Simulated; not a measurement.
**C11H13ClTi: single points with varied inputs**

Aim: run C11H13ClTi under a spread of inputs, and see what each costs and gives.

Method: the settings change from run to run; program: unnamed code, Gaussian basis.

## Step 1: The geometry

An earlier PBE0-D4 in a triple-zeta def2 set relaxation fixed the geometry.

SMILES `[CH3][Ti]12345678([Cl])([C@H]9[C@@H]1[C@@H]2[C@@H]3[C@H]94)[C@H]1[C@@H]5[C@@H]6[C@@H]7[C@H]18`, 26 atoms, charge 0, spin multiplicity 1.

Atoms are counted from 1 here; the program's logs count them from 0.

Bond lengths: C1–Ti2 2.158 Å, C1–H14 1.093 Å, C1–H15 1.092 Å, C1–H16 1.091 Å, Ti2–Cl3 2.313 Å, Ti2–C4 2.387 Å, Ti2–C5 2.387 Å, Ti2–C6 2.381 Å, Ti2–C7 2.369 Å, Ti2–C8 2.388 Å, Ti2–C9 2.399 Å, Ti2–C10 2.384 Å, Ti2–C11 2.366 Å, Ti2–C12 2.367 Å, Ti2–C13 2.404 Å, C4–C5 1.411 Å, C4–C8 1.405 Å, C4–H17 1.078 Å and more. Angles: Ti2–C1–H14 114.6°, Ti2–C1–H15 107.8°, Ti2–C1–H16 108.4°, H14–C1–H15 108.8°, H14–C1–H16 108.7°, H15–C1–H16 108.4°, C1–Ti2–Cl3 93.1°, C1–Ti2–C4 90.0°, C1–Ti2–C5 124.3°, C1–Ti2–C6 129.7°, C1–Ti2–C7 96.7°, C1–Ti2–C8 74.1°, C1–Ti2–C9 83.7°, C1–Ti2–C10 75.8°, C1–Ti2–C11 104.2°, C1–Ti2–C12 133.2°, C1–Ti2–C13 117.1°, Cl3–Ti2–C4 82.2° and more.

## Step 2: CCSD/6-31G*

Options: a point charge of 2.00 e beside it.

in.yaml reads:

```yaml
crystal:
  periodic: [false, false, false]
  atoms:
    - {symbol: C, position_ang: [-0.072768, -1.429912, 1.674609]}
    - {symbol: Ti, position_ang: [-0.102945, -0.344503, -0.190812]}
    - {symbol: Cl, position_ang: [-0.677520, -2.219262, -1.417333]}
    - {symbol: C, position_ang: [-2.473921, -0.124892, -0.024164]}
    - {symbol: C, position_ang: [-2.069538, 0.581447, -1.176353]}
    - {symbol: C, position_ang: [-1.262216, 1.654049, -0.767896]}
    - {symbol: C, position_ang: [-1.155684, 1.607744, 0.641020]}
    - {symbol: C, position_ang: [-1.920280, 0.516067, 1.096615]}
    - {symbol: C, position_ang: [2.171886, -1.087834, -0.353951]}
    - {symbol: C, position_ang: [2.123407, -0.061901, 0.612620]}
    - {symbol: C, position_ang: [1.744394, 1.125867, -0.035733]}
    - {symbol: C, position_ang: [1.552720, 0.831260, -1.407555]}
    - {symbol: C, position_ang: [1.836850, -0.531627, -1.598860]}
    - {symbol: H, position_ang: [0.118178, -0.814131, 2.557284]}
    - {symbol: H, position_ang: [-1.041607, -1.919580, 1.791101]}
    - {symbol: H, position_ang: [0.698005, -2.199786, 1.612490]}
    - {symbol: H, position_ang: [-3.054358, -1.033509, -0.015501]}
    - {symbol: H, position_ang: [-2.296443, 0.307228, -2.194968]}
    - {symbol: H, position_ang: [-0.799848, 2.382405, -1.414718]}
    - {symbol: H, position_ang: [-0.607119, 2.297066, 1.263544]}
    - {symbol: H, position_ang: [-2.046027, 0.219258, 2.124582]}
    - {symbol: H, position_ang: [2.372560, -2.130703, -0.165288]}
    - {symbol: H, position_ang: [2.327670, -0.173151, 1.665342]}
    - {symbol: H, position_ang: [1.628018, 2.092742, 0.427145]}
    - {symbol: H, position_ang: [1.266627, 1.529745, -2.177831]}
    - {symbol: H, position_ang: [1.739970, -1.074058, -2.525401]}
basis:
  gaussian: {orbitals: "6-31G*", point_charges: [{charge: 2.00, position_ang: [5.699, -0.111, 0.921]}]}
hamiltonian: {xc: {name: HF}}
correlation: {method: ccsd}
```

On the command line:

```console
$ dft run in.yaml --threads 11 --pin off --events-out ev --progress --plain --max-ram 110592MiB --backend cuda --devices 0, --max-vram 75GiB
```

The program printed (excerpt; [...] marks lines left out):

```text
Functional definition: HF
  name "HF"
  cite "Fock, Z. Phys. 61, 126 (1930) doi:10.1007/BF01340294"
  parent pbe
[...]
2540 factors; integrals over basis functions are off by at most 1.2e-3 eV
[...]
mean field -47130.37160750 eV, -1732.0092104623 hartree, gradient 2.1e-6 eV, S^2 0.000000; 0 other end points of the search recorded, 0 dependent functions left out; unrestricted orbitals would lower it
21 core orbitals not correlated: weight in the atoms' cores, before any rotation towards them, 1.000 or more for the frozen orbitals, at most 0.000 for the correlated occupied ones
reference -47130.37160750 eV, -1732.0092104623 hartree; 38, 38 occupied and 187, 187 virtual orbitals, 2540 factors
second order -53.28583545 eV of doubles, -0.00000000 eV of singles
cycle   1  -51.54855277 eV  change     1.7e0 eV  update   3.3e-1
[...]
cycle  16  -54.24433788 eV  change   -5.7e-5 eV  update   1.6e-5
Total energy: -47184.61594537 eV, -1734.0026531111 hartree
```

It took 3.1 s on 1 × H100 with 11 threads of AMD EPYC 7R13, shared host; peak host memory 1.9 GiB.

T1 0.017.

## Step 3: PBE0-DH/aug-pcseg-2

Set apart from the defaults: density fitting with def2-universal-jkfit, a grid of angular degree 47.

Changes to in.yaml since step 2:

```diff
@@ -30,4 +30,4 @@
 basis:
-  gaussian: {orbitals: "6-31G*", point_charges: [{charge: 2.00, position_ang: [5.699, -0.111, 0.921]}]}
-hamiltonian: {xc: {name: HF}}
-correlation: {method: ccsd}
+  gaussian: {orbitals: aug-pcseg-2, fitting: {mean_field: def2-universal-jkfit}, final_grid: {core_spheres: 20, valence_spheres: 16, degree: 47}}
+hamiltonian: {xc: {name: PBE0-DH}}
+output: {forces: true}
```

The command is unchanged.

The program printed (excerpt; [...] marks lines left out):

```text
Functional definition: PBE0-DH
  name "PBE0-DH"
  cite "Brémond & Adamo, J. Chem. Phys. 135, 024106 (2011) doi:10.1063/1.3604569"
  cite "Perdew, Burke & Ernzerhof, Phys. Rev. Lett. 77, 3865 (1996) doi:10.1103/PhysRevLett.77.3865"
[...]
1451 factors; integrals over basis functions are off by at most 1.0e0 eV
[...]
mean field -47229.57419240 eV, -1735.6548382154 hartree, gradient 4.7e-6 eV, S^2 0.000000; 0 other end points of the search recorded, 6 dependent functions left out
21 core orbitals not correlated: weight in the atoms' cores, before any rotation towards them, 1.000 or more for the frozen orbitals, at most 0.000 for the correlated occupied ones
reference -47229.57424446 eV, -1735.6548401288 hartree; 38, 38 occupied and 871, 871 virtual orbitals, 1451 factors
second order -85.91697276 eV of doubles, -0.00000000 eV of singles
[...]
Atom 16 at    -3.054358    -1.033509    -0.015501 Å, force     0.083735     0.124495    -0.003676 eV/Å
Atom 17 at    -2.296443     0.307228    -2.194968 Å, force     0.030063     0.035517     0.142217 eV/Å
Atom 18 at    -0.799848     2.382405    -1.414718 Å, force    -0.064580    -0.100660     0.090025 eV/Å
Atom 19 at    -0.607119     2.297066     1.263544 Å, force    -0.077418    -0.091151    -0.087630 eV/Å
Atom 20 at    -2.046027     0.219258     2.124582 Å, force     0.022698     0.035684    -0.143916 eV/Å
Atom 21 at     2.372560    -2.130703    -0.165288 Å, force    -0.029910     0.144932    -0.026143 eV/Å
Atom 22 at     2.327670    -0.173151     1.665342 Å, force    -0.032353     0.011054    -0.145314 eV/Å
Atom 23 at     1.628018     2.092742     0.427145 Å, force     0.016219    -0.132673    -0.064555 eV/Å
Atom 24 at     1.266627     1.529745    -2.177831 Å, force     0.042035    -0.095141     0.106905 eV/Å
Atom 25 at     1.739970    -1.074058    -2.525401 Å, force     0.011098     0.074013     0.131184 eV/Å
Dipole moment:     0.180602     0.745496     0.153198 e Å
```

It took 14 s on 1 × H100 with 11 threads of AMD EPYC 7R13, shared host; peak host memory 7.3 GiB.

Largest force 0.173 eV/Å, dipole 3.76 D.

## Step 4: PBE-QIDH/aug-cc-pVDZ

Set apart from the defaults: multiplicity 3, finite nuclei, a point charge of 2.00 e beside it, relativity set to scalar.

Changes to in.yaml since step 3:

```diff
@@ -30,4 +30,5 @@
 basis:
-  gaussian: {orbitals: aug-pcseg-2, fitting: {mean_field: def2-universal-jkfit}, final_grid: {core_spheres: 20, valence_spheres: 16, degree: 47}}
-hamiltonian: {xc: {name: PBE0-DH}}
+  gaussian: {orbitals: aug-cc-pVDZ, nuclear_model: gaussian, point_charges: [{charge: 2.00, position_ang: [5.907, 0.723, 0.587]}]}
+magnetization: {spin_polarized: true, initial_magnetization: 2}
+hamiltonian: {xc: {name: PBE-QIDH}, pseudopotentials: {relativity: scalar}}
 output: {forces: true}
```

Same command.

The program printed (excerpt; [...] marks lines left out):

```text
Functional definition: PBE-QIDH
  name "PBE-QIDH"
  cite "Brémond, Sancho-García, Pérez-Jiménez & Adamo, J. Chem. Phys. 141, 031101 (2014) doi:10.1063/1.4890314"
  cite "Perdew, Burke & Ernzerhof, Phys. Rev. Lett. 77, 3865 (1996) doi:10.1103/PhysRevLett.77.3865"
[...]
4580 factors; integrals over basis functions are off by at most 7.5e-4 eV
[...]
mean field -47350.73206400 eV, -1740.1073078729 hartree, gradient 9.7e-6 eV, S^2 2.046247; 8 other end points of the search recorded, 0 dependent functions left out
21 core orbitals not correlated: weight in the atoms' cores, before any rotation towards them, 1.000 or more for the frozen orbitals, at most 0.000 for the correlated occupied ones
reference -47350.73211541 eV, -1740.1073097624 hartree; 39, 37 occupied and 396, 398 virtual orbitals, 4580 factors
second order -66.72844854 eV of doubles, -0.00000000 eV of singles
[...]
Atom 16 at    -3.054358    -1.033509    -0.015501 Å, force    -0.364061    -0.103653    -0.009156 eV/Å
Atom 17 at    -2.296443     0.307228    -2.194968 Å, force    -0.155156     0.001665    -0.184731 eV/Å
Atom 18 at    -0.799848     2.382405    -1.414718 Å, force    -0.063502     0.211122    -0.109028 eV/Å
Atom 19 at    -0.607119     2.297066     1.263544 Å, force    -0.104183     0.226148     0.168776 eV/Å
Atom 20 at    -2.046027     0.219258     2.124582 Å, force    -0.066545    -0.025088     0.144333 eV/Å
Atom 21 at     2.372560    -2.130703    -0.165288 Å, force     0.047967    -0.279498     0.053602 eV/Å
Atom 22 at     2.327670    -0.173151     1.665342 Å, force     0.196220     0.056345     0.253781 eV/Å
Atom 23 at     1.628018     2.092742     0.427145 Å, force     0.053275     0.259451     0.097209 eV/Å
Atom 24 at     1.266627     1.529745    -2.177831 Å, force     0.060144     0.138015    -0.146761 eV/Å
Atom 25 at     1.739970    -1.074058    -2.525401 Å, force     0.113946    -0.153629    -0.236939 eV/Å
Dipole moment:    -6.277043    -0.183419    -1.041672 e Å
```

Run time: 33 s. Hardware: 1 × H100 with 11 threads of AMD EPYC 7R13, shared host; peak host memory 7.5 GiB.

Largest force 2.535 eV/Å, dipole 30.57 D, ⟨S²⟩ 2.046.

## Step 5: r2SCAN50/def2-SVP

Set apart from the defaults: multiplicity 3, restricted open-shell orbitals, atoms shaken by 0.08 Å.

in.yaml reads:

```yaml
crystal:
  periodic: [false, false, false]
  atoms:
    - {symbol: C, position_ang: [-0.023755, -1.464780, 1.896348]}
    - {symbol: Ti, position_ang: [0.018133, -0.239926, -0.124975]}
    - {symbol: Cl, position_ang: [-0.666323, -2.185371, -1.375026]}
    - {symbol: C, position_ang: [-2.447770, -0.046046, -0.058161]}
    - {symbol: C, position_ang: [-2.165496, 0.605977, -1.095436]}
    - {symbol: C, position_ang: [-1.399553, 1.720289, -0.755965]}
    - {symbol: C, position_ang: [-1.126065, 1.580780, 0.583298]}
    - {symbol: C, position_ang: [-2.002944, 0.465514, 1.029711]}
    - {symbol: C, position_ang: [2.083195, -1.022910, -0.412200]}
    - {symbol: C, position_ang: [2.022409, -0.015303, 0.651612]}
    - {symbol: C, position_ang: [1.606919, 1.278791, -0.063782]}
    - {symbol: C, position_ang: [1.642450, 0.737708, -1.310337]}
    - {symbol: C, position_ang: [1.947478, -0.500670, -1.640656]}
    - {symbol: H, position_ang: [0.262268, -0.755483, 2.772373]}
    - {symbol: H, position_ang: [-0.918118, -1.952518, 1.692804]}
    - {symbol: H, position_ang: [0.695889, -2.275432, 1.426336]}
    - {symbol: H, position_ang: [-2.935204, -1.027346, -0.068574]}
    - {symbol: H, position_ang: [-2.227821, 0.296710, -2.249556]}
    - {symbol: H, position_ang: [-0.821677, 2.313654, -1.476021]}
    - {symbol: H, position_ang: [-0.512908, 2.350272, 1.267264]}
    - {symbol: H, position_ang: [-1.940252, 0.190045, 2.067191]}
    - {symbol: H, position_ang: [2.425347, -1.926960, -0.043150]}
    - {symbol: H, position_ang: [2.323176, -0.075528, 1.676193]}
    - {symbol: H, position_ang: [1.527309, 2.060577, 0.442319]}
    - {symbol: H, position_ang: [1.334438, 1.543625, -2.188850]}
    - {symbol: H, position_ang: [1.694247, -1.036626, -2.495668]}
basis:
  gaussian: {orbitals: def2-SVP}
magnetization: {spin_polarized: false, initial_magnetization: 2}
hamiltonian: {xc: {name: r2SCAN50}}
output: {forces: true}
```

On the command line:

```console
$ dft run in.yaml --threads 11 --pin off --events-out ev --progress --plain --max-ram 110592MiB --backend cpu
```

The program printed (excerpt; [...] marks lines left out):

```text
Functional definition: r2SCAN50
  name "r2SCAN50"
  cite "Bursch, Neugebauer, Ehlert & Grimme, J. Chem. Phys. 156, 134105 (2022) doi:10.1063/5.0086040"
  cite "Furness, Kaplan, Ning, Perdew & Sun, J. Phys. Chem. Lett. 11, 8208 (2020) doi:10.1021/acs.jpclett.0c02405"
  cite "Furness, Kaplan, Ning, Perdew & Sun, J. Phys. Chem. Lett. 11, 9248 (2020) doi:10.1021/acs.jpclett.0c03077"
  parent r2scan
[...]
2781 factors; integrals over basis functions are off by at most 1.4e-3 eV
[...]
mean field -47224.73747794 eV, -1735.4770922374 hartree, gradient 2.2e-5 eV, S^2 2.000000; 5 other end points of the search recorded, 0 dependent functions left out
[...]
reference -47224.73749427 eV, -1735.4770928375 hartree; 60, 58 occupied and 208, 210 virtual orbitals, 2781 factors
Total energy: -47224.73749427 eV, -1735.4770928375 hartree
[...]
Atom 16 at    -2.935204    -1.027346    -0.068574 Å, force    -0.085370     0.473620    -0.158187 eV/Å
Atom 17 at    -2.227821     0.296710    -2.249556 Å, force    -0.435646     0.563258     3.185304 eV/Å
Atom 18 at    -0.821677     2.313654    -1.476021 Å, force    -0.671216     0.084781     0.397800 eV/Å
Atom 19 at    -0.512908     2.350272     1.267264 Å, force    -1.919075    -2.035808    -1.656166 eV/Å
Atom 20 at    -1.940252     0.190045     2.067191 Å, force    -0.804256    -0.459682     0.028888 eV/Å
Atom 21 at     2.425347    -1.926960    -0.043150 Å, force     0.251369    -2.422186    -0.114476 eV/Å
Atom 22 at     2.323176    -0.075528     1.676193 Å, force    -0.005787    -0.405587     0.408439 eV/Å
Atom 23 at     1.527309     2.060577     0.442319 Å, force    -0.940372     7.622359     3.440076 eV/Å
Atom 24 at     1.334438     1.543625    -2.188850 Å, force     0.677179    -2.379474     2.008476 eV/Å
Atom 25 at     1.694247    -1.036626    -2.495668 Å, force     0.074285    -0.574942    -1.665142 eV/Å
Dipole moment:     0.507222     0.381501     0.747623 e Å
```

It took 28 s on 11 threads of AMD EPYC 7R13, shared host; peak memory 1.9 GiB.

Largest force 13.471 eV/Å, dipole 4.71 D.

(Part 1 of 2 ends here.)
